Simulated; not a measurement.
# SnPt3 (Pm-3m): the volume at zero pressure

Aim: the volume at which the pressure of SnPt3 (Pm-3m) vanishes.

Method: DFT r²SCAN, scalar-relativistic, plane waves, PAW.

## Step 1: The structure to begin with

Symmetry: Pm-3m, No. 221, cubic system. Conventional cell: a = 4.000 Å, b = 4.000 Å, c = 4.000 Å, α = 90.00°, β = 90.00°, γ = 90.00°. Sn (site symmetry m-3m) has 12 Pt at 2.83 Å as nearest neighbours. Pt (site symmetry 4/mmm) is surrounded by 4 Sn at 2.83 Å and 8 Pt at 2.83 Å.

Coordinates:

```
CELL_PARAMETERS angstrom
4.00000 0.00000 0.00000
0.00000 4.00000 0.00000
0.00000 0.00000 4.00000
ATOMIC_POSITIONS crystal
Sn 0.00000 0.00000 0.00000
Pt 0.00000 0.50000 0.50000
Pt 0.50000 0.00000 0.50000
Pt 0.50000 0.50000 0.00000
```

The moments start at Pt 1.00 μB.

## Step 2: First run, at the start cell

The input, input.yaml:

```yaml
crystal:
  lattice:
    - [4.0, 0.0, 0.0]
    - [0.0, 4.0, 0.0]
    - [0.0, 0.0, 4.0]
  atoms:
    - { symbol: Sn, position: [0.0, 0.0, 0.0] }
    - { symbol: Pt, position: [0.0, 0.5, 0.5], spin: 1.0 }
    - { symbol: Pt, position: [0.5, 0.0, 0.5], spin: 1.0 }
    - { symbol: Pt, position: [0.5, 0.5, 0.0], spin: 1.0 }
basis:
  ecutwfc: 420
  ecutrho_ratio: 4
kpoints:
  mp_grid: { grid: [6, 6, 6] }
hamiltonian:
  xc: pbe
scf:
  occupations: { method: gaussian, width: 0.05 }
output:
  forces: true
  stress: true
  eigenvalues: true
  populations: true
magnetization:
  spin_polarized: true
```

Run with:

```sh
dft run input.yaml --threads 4 --pin off --max-ram 10240MiB --backend cpu --events-out ev --progress --plain --runs-dir out
```

What it wrote, cut to the lines that bear on the results:

```text
Warning: RAYON_NUM_THREADS=4 ignored (pool sized by the plan → 4); use --threads N
[...]
Pseudopotentials: kind: paw
Pseudopotential: Sn, paw, valence charge 14, recommended cutoff 420 eV (normal), Sn.paw
Pseudopotential: Pt, paw, valence charge 18, recommended cutoff 420 eV (normal), Pt.paw
Functional definition: PBE
[...]
Crystal: 4 atoms, lattice volume = 64.000 Å³
Basis set: ecut = 420 eV, 1237 PW (Γ), exchange–correlation on 54×54×54 points (8 copies of the dense FFT grid, shifted against one another)
Bands: 43, of which v1, the nominal top of the filled ones, is band 34 counted from 1 (33 counted from 0)
Symmetry: 48 space group operations
Space group: Pm-3m (ITA 221), of the structure as read, at distance tolerance 4.0e-5 Å
Magnetic group: BNS 221.92 (UNI 1594), of the structure as read, at distance tolerance 4.0e-5 Å
k-points: 20 of 216
[...]
Starting moments: Σ|m| = 3 μB on 3 of 4 sites
[...]
SCF iter   1: F=—  HF=-43595.512011 eV  |F-HF|=—  |Δ(HF+E_count)|=         —  Δρ=6.51e-2 (↑6.51e-2 ↓3.04e-2)  dr2=2.24e0  dr2_m=9.47e-1  M=0.041 μB ∫|m|=0.099 μB  β_m=0.30  ethr=3.10e-3  ⟨swp⟩=6.4  Hψ=6482  notcnv=0  defer=7
[...]
spin=Collinear: Kerker preconditioning applied to the charge; magnetization (m = ρ↑ − ρ↓) channel mixes plain (no charge-response kernel on spin).
[...]
spin=Collinear: Resta preconditioning applied to the charge; magnetization (m = ρ↑ − ρ↓) channel mixes plain (no charge-response kernel on spin).
[...]
SCF iter   9: F=-43594.644601 eV  HF=-43594.644601 eV  |F-HF|=5.53e-10  |Δ(HF+E_count)|=  5.31e-10  Δρ=5.12e-7 (↑4.94e-7 ↓5.12e-7)  dr2=7.89e-10  dr2_m=3.49e-13  M=0.000 μB ∫|m|=0.000 μB  ethr=1.82e-11  ⟨swp⟩=6.3  Hψ=6607  notcnv=0
[...]
WARN: the starting moments were not kept: the SCF closed with an absolute magnetisation of 6.6e-7 μB, where they sum to 3 μB in size (3 sites). That is at most 0.1 of that sum. Measured as dr2_m measures the in/out step, that magnetisation stands 3.5e-14 eV from none, at or under the [...]
SCF converged after 9 iterations
Magnetization: 0.0000 μB (34.0000 up, 34.0000 down)
Absolute magnetization: 0.0000 μB (∫|ρ↑−ρ↓|, with the PAW one-centre terms)
Spin contamination: 0.0000 ħ² per cell (⟨S²⟩ above its minimum at these occupations)
Per-site moments (μB) at R_I (Å): [(-1.1693158388261529e-7, 1.1667261889578036), (1.311320425016156e-7, 1.1667261889578036), (1.311320428834197e-7, 1.1667261889578036), (1.3113204229898908e-7, 1.1667261889578036)]
Free energy (F): -43594.644601 eV
[...]
E sigma→0 (E₀):  -43594.644012 eV
Entropy (-TS):   -0.001178 eV (-0.294 meV/atom)
Fermi energy:    21.839604 eV
[...]
--- Forces (eV/Å), atoms counted from 1 ---
  atom   1  Sn    -0.00000000     0.00000000     0.00000000
  atom   2  Pt     0.00000000    -0.00000000     0.00000000
  atom   3  Pt     0.00000000    -0.00000000     0.00000000
  atom   4  Pt    -0.00000000    -0.00000000    -0.00000000
[...]
--- Stress (GPa, compression-positive) ---
       10.144345      -0.000000       0.000000
       -0.000000      10.144345       0.000000
        0.000000       0.000000      10.144345
  P = ⅓ Tr σ = 10.1443 GPa (101.443 kbar)
--- Band table (eV; the first three rows and the last of 40) ---
[...]
--- Löwdin populations: 4 sites ---
  site symbol       q [e]    m [muB]
     0     Sn     13.9752    -0.0000
     1     Pt     17.8464     0.0000
     2     Pt     17.8464     0.0000
     3     Pt     17.8464     0.0000
  spilling = 0.007143 (of n_electrons = 68.000000)
```

It took 6.9 s on 4 threads of Intel Xeon Platinum 8175M at 2.50GHz (Skylake/Cascade Lake), shared host; peak memory 0.48 GiB.

In short: volume 16.000 Å³/atom, pressure 10.14 GPa, no gap, no moment left.

## Step 3: A new volume, run 2

The input, input.yaml:

```yaml
crystal:
  lattice:
    - [4.0882123019, 0.0, 0.0]
    - [0.0, 4.0882123019, 0.0]
    - [0.0, 0.0, 4.0882123019]
  atoms:
    - { symbol: Sn, position: [0.0, 0.0, 0.0] }
    - { symbol: Pt, position: [0.0, 0.5, 0.5], spin: 0.05 }
    - { symbol: Pt, position: [0.5, 0.0, 0.5], spin: 0.05 }
    - { symbol: Pt, position: [0.5, 0.5, 0.0], spin: 0.05 }
basis:
  ecutwfc: 420
  ecutrho_ratio: 4
kpoints:
  mp_grid: { grid: [6, 6, 6] }
hamiltonian:
  xc: pbe
scf:
  occupations: { method: gaussian, width: 0.05 }
output:
  forces: true
  stress: true
  eigenvalues: true
  populations: true
magnetization:
  spin_polarized: true
```

Run with:

```sh
dft run input.yaml --threads 4 --pin off --max-ram 10240MiB --backend cpu --events-out ev --progress --plain --runs-dir out
```

What it wrote, cut to the lines that bear on the results:

```text
Warning: RAYON_NUM_THREADS=4 ignored (pool sized by the plan → 4); use --threads N
[...]
[... 4 set-up lines as earlier in the session ...]
[...]
Crystal: 4 atoms, lattice volume = 68.328 Å³
Basis set: ecut = 420 eV, 1357 PW (Γ), exchange–correlation on 60×60×60 points (8 copies of the dense FFT grid, shifted against one another)
Bands: 41, of which v1, the nominal top of the filled ones, is band 34 counted from 1 (33 counted from 0)
[... 1 set-up line as earlier in the session ...]
Space group: Pm-3m (ITA 221), of the structure as read, at distance tolerance 4.1e-5 Å
Magnetic group: BNS 221.92 (UNI 1594), of the structure as read, at distance tolerance 4.1e-5 Å
k-points: 20 of 216
[...]
Starting moments: Σ|m| = 0.15 μB on 3 of 4 sites
[...]
WARN: the starting moments were not kept: the SCF closed with an absolute magnetisation of 1.2e-6 μB, where they sum to 0.15 μB in size (3 sites). That is at most 0.1 of that sum. Measured as dr2_m measures the in/out step, that magnetisation stands 2.1e-13 eV from none, at or under the [...]
Per-site moments (μB) at R_I (Å): [(8.076650383649864e-8, 1.1924560896615488), (-3.0482190938699595e-7, 1.1924560896615488), (-3.0482190921292046e-7, 1.1924560896615488), (-3.0482190923518933e-7, 1.1924560896615488)]
Free energy (F): -43594.717509 eV
[...]
E sigma→0 (E₀):  -43594.716674 eV
Entropy (-TS):   -0.001669 eV (-0.417 meV/atom)
Fermi energy:    20.009146 eV
[...]
--- Forces (eV/Å), atoms counted from 1 ---
  atom   1  Sn    -0.00000000    -0.00000000    -0.00000000
  atom   2  Pt     0.00000000     0.00000000     0.00000000
  atom   3  Pt     0.00000000    -0.00000000     0.00000000
  atom   4  Pt    -0.00000000     0.00000000     0.00000000
[...]
--- Stress (GPa, compression-positive) ---
       -3.781260       0.000000       0.000000
        0.000000      -3.781260       0.000000
        0.000000       0.000000      -3.781260
  P = ⅓ Tr σ = -3.7813 GPa (-37.813 kbar)
--- Band table (eV; the first three rows and the last of 40) ---
[...]
--- Löwdin populations: 4 sites ---
  site symbol       q [e]    m [muB]
     0     Sn     13.9788     0.0000
     1     Pt     17.8523    -0.0000
     2     Pt     17.8523    -0.0000
     3     Pt     17.8523    -0.0000
  spilling = 0.006829 (of n_electrons = 68.000000)
```

It took 7.4 s on 4 threads of Intel Xeon Platinum 8175M at 2.50GHz (Skylake/Cascade Lake), shared host; peak memory 0.49 GiB.

Read off: volume 17.082 Å³/atom, pressure -3.78 GPa, no gap, no moment left.

## Step 4: Volume adjusted, run 3

input.yaml, as its differences from that of step 3:

```diff
@@ -2,5 +2,5 @@
   lattice:
-    - [4.0882123019, 0.0, 0.0]
-    - [0.0, 4.0882123019, 0.0]
-    - [0.0, 0.0, 4.0882123019]
+    - [4.0613764745, 0.0, 0.0]
+    - [0.0, 4.0613764745, 0.0]
+    - [0.0, 0.0, 4.0613764745]
   atoms:
```

Run with:

```sh
dft run input.yaml --threads 4 --pin off --max-ram 10240MiB --backend cpu --events-out ev --progress --plain --runs-dir out
```

What it wrote, cut to the lines that bear on the results:

```text
Warning: RAYON_NUM_THREADS=4 ignored (pool sized by the plan → 4); use --threads N
[...]
[... 4 set-up lines as earlier in the session ...]
[...]
Crystal: 4 atoms, lattice volume = 66.992 Å³
Basis set: ecut = 420 eV, 1357 PW (Γ), exchange–correlation on 60×60×60 points (8 copies of the dense FFT grid, shifted against one another)
Bands: 41, of which v1, the nominal top of the filled ones, is band 34 counted from 1 (33 counted from 0)
[... 2 set-up lines as earlier in the session ...]
Magnetic group: BNS 221.92 (UNI 1594), of the structure as read, at distance tolerance 4.1e-5 Å
k-points: 20 of 216
[...]
Starting moments: Σ|m| = 0.15 μB on 3 of 4 sites
[...]
WARN: the starting moments were not kept: the SCF closed with an absolute magnetisation of 1.0e-6 μB, where they sum to 0.15 μB in size (3 sites). That is at most 0.1 of that sum. Measured as dr2_m measures the in/out step, that magnetisation stands 1.4e-13 eV from none, at or under the [...]
Per-site moments (μB) at R_I (Å): [(8.508604742360256e-8, 1.184628574004066), (-2.5497319086520767e-7, 1.184628574004066), (-2.5497319103163366e-7, 1.184628574004066), (-2.549731906833778e-7, 1.184628574004066)]
Free energy (F): -43594.734044 eV
[...]
E sigma→0 (E₀):  -43594.733318 eV
Entropy (-TS):   -0.001452 eV (-0.363 meV/atom)
Fermi energy:    20.547546 eV
[...]
--- Forces (eV/Å), atoms counted from 1 ---
  atom   1  Sn    -0.00000000     0.00000000    -0.00000000
  atom   2  Pt     0.00000000     0.00000000     0.00000000
  atom   3  Pt    -0.00000000    -0.00000000     0.00000000
  atom   4  Pt     0.00000000     0.00000000     0.00000000
[...]
--- Stress (GPa, compression-positive) ---
       -0.083231       0.000000       0.000000
        0.000000      -0.083231       0.000000
        0.000000       0.000000      -0.083231
  P = ⅓ Tr σ = -0.0832 GPa (-0.832 kbar)
--- Band table (eV; the first three rows and the last of 40) ---
[...]
--- Löwdin populations: 4 sites ---
  site symbol       q [e]    m [muB]
     0     Sn     13.9781     0.0000
     1     Pt     17.8503    -0.0000
     2     Pt     17.8503    -0.0000
     3     Pt     17.8503    -0.0000
  spilling = 0.006928 (of n_electrons = 68.000000)
```

Wall time 3.5 s (4 threads of Intel Xeon Platinum 8175M at 2.50GHz (Skylake/Cascade Lake), shared host); peak memory 0.5 GiB.

This gives: volume 16.748 Å³/atom, pressure -0.08 GPa, a metal on this mesh, no moment left.

## Step 5: Another level, run 4

The input, input.yaml:

```yaml
crystal:
  lattice:
    - [4.0613764745, 0.0, 0.0]
    - [0.0, 4.0613764745, 0.0]
    - [0.0, 0.0, 4.0613764745]
  atoms:
    - { symbol: Sn, position: [0.0, 0.0, 0.0] }
    - { symbol: Pt, position: [0.0, 0.5, 0.5], spin: 1.0 }
    - { symbol: Pt, position: [0.5, 0.0, 0.5], spin: 1.0 }
    - { symbol: Pt, position: [0.5, 0.5, 0.0], spin: 1.0 }
basis:
  ecutwfc: 500
  ecutrho_ratio: 4
kpoints:
  mp_grid: { grid: [10, 10, 10] }
hamiltonian:
  xc: r2scan
scf:
  occupations: { method: gaussian, width: 0.05 }
output:
  forces: true
  stress: true
  eigenvalues: true
  populations: true
magnetization:
  spin_polarized: true
```

Run with:

```sh
dft run input.yaml --threads 4 --pin off --max-ram 10240MiB --backend cpu --events-out ev --progress --plain --runs-dir out
```

What it wrote, cut to the lines that bear on the results:

```text
Warning: RAYON_NUM_THREADS=4 ignored (pool sized by the plan → 4); use --threads N
[...]
[... 1 set-up line as earlier in the session ...]
Pseudopotential: Sn, paw, valence charge 14, recommended cutoff 500 eV (meta_gga), Sn.paw
Pseudopotential: Pt, paw, valence charge 18, recommended cutoff 500 eV (meta_gga), Pt.paw
Functional definition: r2SCAN
[...]
Crystal: 4 atoms, lattice volume = 66.992 Å³
Basis set: ecut = 500 eV, 1743 PW (Γ), exchange–correlation on 120×120×120 points (64 copies of the dense FFT grid, shifted against one another)
Bands: 43, of which v1, the nominal top of the filled ones, is band 34 counted from 1 (33 counted from 0)
[... 2 set-up lines as earlier in the session ...]
Magnetic group: BNS 221.92 (UNI 1594), of the structure as read, at distance tolerance 4.1e-5 Å
k-points: 56 of 1000
[...]
Starting moments: Σ|m| = 3 μB on 3 of 4 sites
[...]
WARN: the starting moments were not kept: the SCF closed with an absolute magnetisation of 2.5e-5 μB, where they sum to 3 μB in size (3 sites). That is at most 0.1 of that sum. Measured as dr2_m measures the in/out step, that magnetisation stands 1.2e-10 eV from none, at or under the [...]
Per-site moments (μB) at R_I (Å): [(7.2318894813041e-7, 1.184628574004066), (-6.66217887918924e-6, 1.184628574004066), (-6.662178879288898e-6, 1.184628574004066), (-6.662178879245458e-6, 1.184628574004066)]
Free energy (F): -43650.545257 eV
[...]
E sigma→0 (E₀):  -43650.544306 eV
Entropy (-TS):   -0.001902 eV (-0.475 meV/atom)
Fermi energy:    20.232351 eV
[...]
--- Forces (eV/Å), atoms counted from 1 ---
  atom   1  Sn    -0.00000000     0.00000000    -0.00000000
  atom   2  Pt     0.00000000     0.00000000     0.00000000
  atom   3  Pt     0.00000000    -0.00000000     0.00000000
  atom   4  Pt     0.00000000     0.00000000     0.00000000
[...]
--- Stress (GPa, compression-positive) ---
       -5.540911      -0.000000      -0.000000
       -0.000000      -5.540911       0.000000
        0.000000       0.000000      -5.540911
  P = ⅓ Tr σ = -5.5409 GPa (-55.409 kbar)
--- Band table (eV; the first three rows and the last of 112) ---
[...]
--- Löwdin populations: 4 sites ---
  site symbol       q [e]    m [muB]
     0     Sn     13.9299     0.0000
     1     Pt     17.8676    -0.0000
     2     Pt     17.8676    -0.0000
     3     Pt     17.8676    -0.0000
  spilling = 0.006872 (of n_electrons = 68.000000)
```

Run time: 23 s. Hardware: 4 threads of Intel Xeon Platinum 8175M at 2.50GHz (Skylake/Cascade Lake), shared host; peak memory 0.78 GiB.

Result: volume 16.748 Å³/atom, pressure -5.54 GPa, no gap, no moment left.

## Step 6: A new volume, run 5

The input, input.yaml:

```yaml
crystal:
  lattice:
    - [4.0107394787, 0.0, 0.0]
    - [0.0, 4.0107394787, 0.0]
    - [0.0, 0.0, 4.0107394787]
  atoms:
    - { symbol: Sn, position: [0.0, 0.0, 0.0] }
    - { symbol: Pt, position: [0.0, 0.5, 0.5], spin: 0.05 }
    - { symbol: Pt, position: [0.5, 0.0, 0.5], spin: 0.05 }
    - { symbol: Pt, position: [0.5, 0.5, 0.0], spin: 0.05 }
basis:
  ecutwfc: 500
  ecutrho_ratio: 4
kpoints:
  mp_grid: { grid: [10, 10, 10] }
hamiltonian:
  xc: r2scan
scf:
  occupations: { method: gaussian, width: 0.05 }
output:
  forces: true
  stress: true
  eigenvalues: true
  populations: true
magnetization:
  spin_polarized: true
```

Run with:

```sh
dft run input.yaml --threads 4 --pin off --max-ram 10240MiB --backend cpu --events-out ev --progress --plain --runs-dir out
```

What it wrote, cut to the lines that bear on the results:

```text
Warning: RAYON_NUM_THREADS=4 ignored (pool sized by the plan → 4); use --threads N
[...]
[... 4 set-up lines as earlier in the session ...]
[...]
Crystal: 4 atoms, lattice volume = 64.517 Å³
Basis set: ecut = 500 eV, 1647 PW (Γ), exchange–correlation on 120×120×120 points (64 copies of the dense FFT grid, shifted against one another)
Bands: 41, of which v1, the nominal top of the filled ones, is band 34 counted from 1 (33 counted from 0)
[... 2 set-up lines as earlier in the session ...]
Magnetic group: BNS 221.92 (UNI 1594), of the structure as read, at distance tolerance 4.0e-5 Å
k-points: 56 of 1000
[...]
Starting moments: Σ|m| = 0.15 μB on 3 of 4 sites
[...]
WARN: the starting moments were not kept: the SCF closed with an absolute magnetisation of 1.3e-5 μB, where they sum to 0.15 μB in size (3 sites). That is at most 0.1 of that sum. Measured as dr2_m measures the in/out step, that magnetisation stands 3.1e-11 eV from none, at or under the [...]
Per-site moments (μB) at R_I (Å): [(5.443974936677586e-7, 1.1698586967215645), (-3.360992331017031e-6, 1.1698586967215645), (-3.3609923306601466e-6, 1.1698586967215645), (-3.360992331033348e-6, 1.1698586967215645)]
Free energy (F): -43650.571688 eV
[...]
E sigma→0 (E₀):  -43650.570827 eV
Entropy (-TS):   -0.001721 eV (-0.430 meV/atom)
Fermi energy:    21.276744 eV
[...]
--- Forces (eV/Å), atoms counted from 1 ---
  atom   1  Sn    -0.00000000    -0.00000000    -0.00000000
  atom   2  Pt     0.00000000    -0.00000000     0.00000000
  atom   3  Pt    -0.00000000    -0.00000000    -0.00000000
  atom   4  Pt    -0.00000000    -0.00000000     0.00000000
[...]
--- Stress (GPa, compression-positive) ---
        2.444771       0.000000       0.000000
        0.000000       2.444771       0.000000
        0.000000       0.000000       2.444771
  P = ⅓ Tr σ = 2.4448 GPa (24.448 kbar)
--- Band table (eV; the first three rows and the last of 112) ---
[...]
--- Löwdin populations: 4 sites ---
  site symbol       q [e]    m [muB]
     0     Sn     13.9267     0.0000
     1     Pt     17.8646    -0.0000
     2     Pt     17.8646    -0.0000
     3     Pt     17.8646    -0.0000
  spilling = 0.007053 (of n_electrons = 68.000000)
```

Run time: 23 s. Hardware: 4 threads of Intel Xeon Platinum 8175M at 2.50GHz (Skylake/Cascade Lake), shared host; peak memory 0.76 GiB.

Result: volume 16.129 Å³/atom, pressure 2.44 GPa, no gap, no moment left.

## Step 7: Next volume, run 6

input.yaml, as its differences from that of step 6:

```diff
@@ -2,5 +2,5 @@
   lattice:
-    - [4.0107394787, 0.0, 0.0]
-    - [0.0, 4.0107394787, 0.0]
-    - [0.0, 0.0, 4.0107394787]
+    - [4.0252861196, 0.0, 0.0]
+    - [0.0, 4.0252861196, 0.0]
+    - [0.0, 0.0, 4.0252861196]
   atoms:
```

Run with:

```sh
dft run input.yaml --threads 4 --pin off --max-ram 10240MiB --backend cpu --events-out ev --progress --plain --runs-dir out
```

What it wrote, cut to the lines that bear on the results:

```text
Warning: RAYON_NUM_THREADS=4 ignored (pool sized by the plan → 4); use --threads N
[...]
[... 4 set-up lines as earlier in the session ...]
[...]
Crystal: 4 atoms, lattice volume = 65.221 Å³
Basis set: ecut = 500 eV, 1647 PW (Γ), exchange–correlation on 120×120×120 points (64 copies of the dense FFT grid, shifted against one another)
Bands: 41, of which v1, the nominal top of the filled ones, is band 34 counted from 1 (33 counted from 0)
[... 2 set-up lines as earlier in the session ...]
Magnetic group: BNS 221.92 (UNI 1594), of the structure as read, at distance tolerance 4.0e-5 Å
k-points: 56 of 1000
[...]
Starting moments: Σ|m| = 0.15 μB on 3 of 4 sites
[...]
WARN: the starting moments were not kept: the SCF closed with an absolute magnetisation of 1.8e-5 μB, where they sum to 0.15 μB in size (3 sites). That is at most 0.1 of that sum. Measured as dr2_m measures the in/out step, that magnetisation stands 5.9e-11 eV from none, at or under the [...]
Per-site moments (μB) at R_I (Å): [(-6.658751274038451e-7, 1.1741016834464133), (4.190202934337135e-6, 1.1741016834464133), (4.1902029339828145e-6, 1.1741016834464133), (4.190202934458558e-6, 1.1741016834464133)]
Free energy (F): -43650.576928 eV
[...]
E sigma→0 (E₀):  -43650.576041 eV
Entropy (-TS):   -0.001774 eV (-0.444 meV/atom)
Fermi energy:    20.970974 eV
[...]
--- Forces (eV/Å), atoms counted from 1 ---
  atom   1  Sn     0.00000000     0.00000000     0.00000000
  atom   2  Pt     0.00000000     0.00000000     0.00000000
  atom   3  Pt     0.00000000    -0.00000000     0.00000000
  atom   4  Pt     0.00000000    -0.00000000    -0.00000000
[...]
--- Stress (GPa, compression-positive) ---
       -0.030609       0.000000       0.000000
        0.000000      -0.030609       0.000000
        0.000000       0.000000      -0.030609
  P = ⅓ Tr σ = -0.0306 GPa (-0.306 kbar)
--- Band table (eV; the first three rows and the last of 112) ---
[...]
--- Löwdin populations: 4 sites ---
  site symbol       q [e]    m [muB]
     0     Sn     13.9277    -0.0000
     1     Pt     17.8654     0.0000
     2     Pt     17.8654     0.0000
     3     Pt     17.8654     0.0000
  spilling = 0.007002 (of n_electrons = 68.000000)
```

Run time: 20 s. Hardware: 4 threads of Intel Xeon Platinum 8175M at 2.50GHz (Skylake/Cascade Lake), shared host; peak memory 0.76 GiB.

Read off: volume 16.305 Å³/atom, pressure -0.03 GPa, no gap, no moment left.

## Step 8: The runs together

```tsv
run	functional	volume (Å³/atom)	pressure (GPa)	energy from the first of its functional (meV/atom)	k mesh
1	PBE	16.000	10.14	0.0	6×6×6
2	PBE	17.082	-3.78	-18.2	6×6×6
3	PBE	16.748	-0.08	-22.3	6×6×6
4	r2SCAN	16.748	-5.54	0.0	10×10×10
5	r2SCAN	16.129	2.44	-6.6	10×10×10
6	r2SCAN	16.305	-0.03	-7.9	10×10×10
```

The functional changes along the chain: a cheaper one finds the volume first.

## Step 9: Summary of results

| quantity | value |
| --- | --- |
| volume | 16.305 Å³/atom |
| pressure | -0.03 GPa |
| conventional cell | a = 4.025 Å, b = 4.025 Å, c = 4.025 Å, α = 90.00°, β = 90.00°, γ = 90.00° |
| gap on the mesh | none (metal) |

**Reading.** The volume went from 16.00 to 16.31 Å³/atom (+1.9 %), where 0.03 GPa is left. Spin–orbit coupling is left out, though the cell holds Pt; in elements this heavy it can shift levels and gaps by tenths of an eV. A run loses the moments it was seeded with; other starts can end magnetic.
